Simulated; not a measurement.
# LaSi3Pt: elastic constants

Aim: for LaSi3Pt, find the equilibrium cell, relax to small forces and stress and get the elastic tensor.

Program: an electronic-structure code. Level of theory: DFT r2SCAN, scalar-relativistic, plane waves, PAW. These are calculated values, not measurements.

**Measured values to compare with.**

Powder diffraction on polycrystalline material gives the cell. Rietveld refinement of X-ray data yields $a = 4.3467$ Å and $c = 9.6335$ Å [2]. A second study, which fitted both X-ray and neutron patterns, puts the room-temperature cell edges at 4.3474(2) Å for $a$ and 9.6368(6) Å for $c$, with a few impurity peaks present [1]. The two cells differ by 0.0007 Å in $a$ and 0.0033 Å in $c$, which is less than 0.1 % in either direction.

Specific heat, measured on an arc-melted and annealed polycrystal, shows a bulk superconducting transition at $T_c = 1.52(6)$ K [1]. A fit of $\gamma T + \beta T^3$ to the zero-field data above $T_c$ gives $\gamma = 4.41(4)$ mJ/(mol K$^2$) per formula unit and a Debye temperature of 344(2) K [1]. The latter reflects the low-temperature $T^3$ term, counted over all five atoms of the formula unit, and is not an average over the whole phonon spectrum. The authors find their data compatible with weakly coupled, fully gapped superconductivity [1].

Relative to a static band calculation, thermal expansion slightly enlarges the room-temperature cell, while electron-phonon coupling, estimated at $\lambda \sim 0.47$ [1], raises $\gamma$ by nearly half over its bare value.

Sources

[1] "Investigations of the superconducting states of noncentrosymmetric LaPdSi3 and LaPtSi3" (2014, arXiv:1402.4961)
[2] "Magnetic properties of EuPtSi$_3$ single crystals" (2009, arXiv:0910.3517)

Compared below:

From “Investigations of the superconducting states of noncentrosymmetric LaPdSi3 and LaPtSi3”, 2014, arxiv:1402.4961, for a powder of LaSi3Pt: debye temperature 344 ± 2 K.

“Magnetic properties of EuPtSi3 single crystals”, 2009, arxiv:0910.3517 reports, for a powder of LaSi3Pt: lattice constant a 4.3467 Å; lattice constant c 9.6335 Å.

The results are compared with them further down.

## 1. The structure to begin with

Symmetry: I4mm, No. 107, tetragonal system. The conventional cell has a = 4.347 Å, b = 4.347 Å, c = 9.637 Å, α = 90.00°, β = 90.00°, γ = 90.00°. La (site symmetry 4mm) has 12 Si at 3.15 to 3.34 Å and 5 Pt at 3.37 to 3.40 Å as nearest neighbours. Around Si (site symmetry 2mm) lie 2 Pt at 2.43 Å and 2 Si at 2.54 Å and 4 La at 3.15 to 3.34 Å. Si (site symmetry 4mm) has 1 Pt at 2.41 Å and 4 Si at 2.54 Å and 4 La at 3.22 Å as nearest neighbours. Pt (site symmetry 4mm) is surrounded by 5 Si at 2.41 to 2.43 Å.

As a file:

```xyz
5
Lattice="-2.1737 2.1737 4.8184 2.1737 -2.1737 4.8184 2.1737 2.1737 -4.8184" Properties=species:S:1:pos:R:3 pbc="T T T"
La    0.0000    0.0000    5.7866
Si    0.0000    2.1737    3.5106
Si    2.1737    0.0000    3.5106
Si    0.0000    0.0000    0.0028
Pt    0.0000    0.0000    2.4165
```

## 2. A first look at the start

Contents of input.yaml:

```yaml
crystal:
  lattice:
    - [-2.1737, 2.1737, 4.8184]
    - [2.1737, -2.1737, 4.8184]
    - [2.1737, 2.1737, -4.8184]
  atoms:
    - { symbol: La, position: [0.60046875, 0.60046875, 0.0] }
    - { symbol: Si, position: [0.86429234, 0.36429234, 0.5] }
    - { symbol: Si, position: [0.36429234, 0.86429234, 0.5] }
    - { symbol: Si, position: [0.00028791, 0.00028791, 0.0] }
    - { symbol: Pt, position: [0.25075665, 0.25075665, 0.0] }
basis:
  ecutwfc: 500
kpoints:
  mp_grid: { grid: [6, 6, 6] }
hamiltonian:
  xc: r2scan
scf:
  occupations: { method: gaussian, width: 0.1 }
output:
  forces: true
  stress: true
  eigenvalues: true
```

On the command line:

```console
$ dft run input.yaml --threads 4 --pin off --max-ram 10240MiB --backend cpu --events-out ev --progress --plain --runs-dir out
```

The program printed, cut to the lines that bear on the results:

```text
[...]
SCF converged after 8 iterations
Free energy (F): -20723.047123 eV
[...]
E sigma→0 (E₀):  -20723.038923 eV
Entropy (-TS):   -0.016398 eV (-3.280 meV/atom)
Fermi energy:    13.604791 eV
[...]
--- Forces (eV/Å), atoms counted from 1 ---
  atom   1  La     0.00000000     0.00000000     0.13946294
  atom   2  Si    -0.00000000     0.00000000    -0.09228019
  atom   3  Si     0.00000000    -0.00000000    -0.09228019
  atom   4  Si     0.00000000    -0.00000000    -0.16450410
  atom   5  Pt     0.00000000     0.00000000     0.20957586
[...]
--- Stress (GPa, compression-positive) ---
        1.027459       0.000000       0.000000
        0.000000       1.027459       0.000000
        0.000000      -0.000000       1.427234
  P = ⅓ Tr σ = 1.1607 GPa (11.607 kbar)
--- Band table (eV; the first three rows and the last of 30) ---
  k-point 0: bands = ["-87.9564", "-41.5805", "-41.5598", "-41.5598", "-20.2034", "-3.7587", "-3.4966", "-3.4966", "0.8814", "6.0949", "6.3663", "7.3873", "7.3873", "8.9603", "9.0697", "9.6635", "9.8755", "10.8346", "10.8346", "13.3478", "13.3478", "14.2970", "14.6176", "15.7706", [...]
[...]
```

Wall time 4.9 s (4 threads of Arm Neoverse V2, shared host); peak memory 0.77 GiB.

From the probe: pressure 1.2 GPa, largest force 0.21 eV/Å, gap on this mesh none (metal). The gap decides the next run's mesh: 12×12×12 points.

(Part 1 of 4 ends here.)
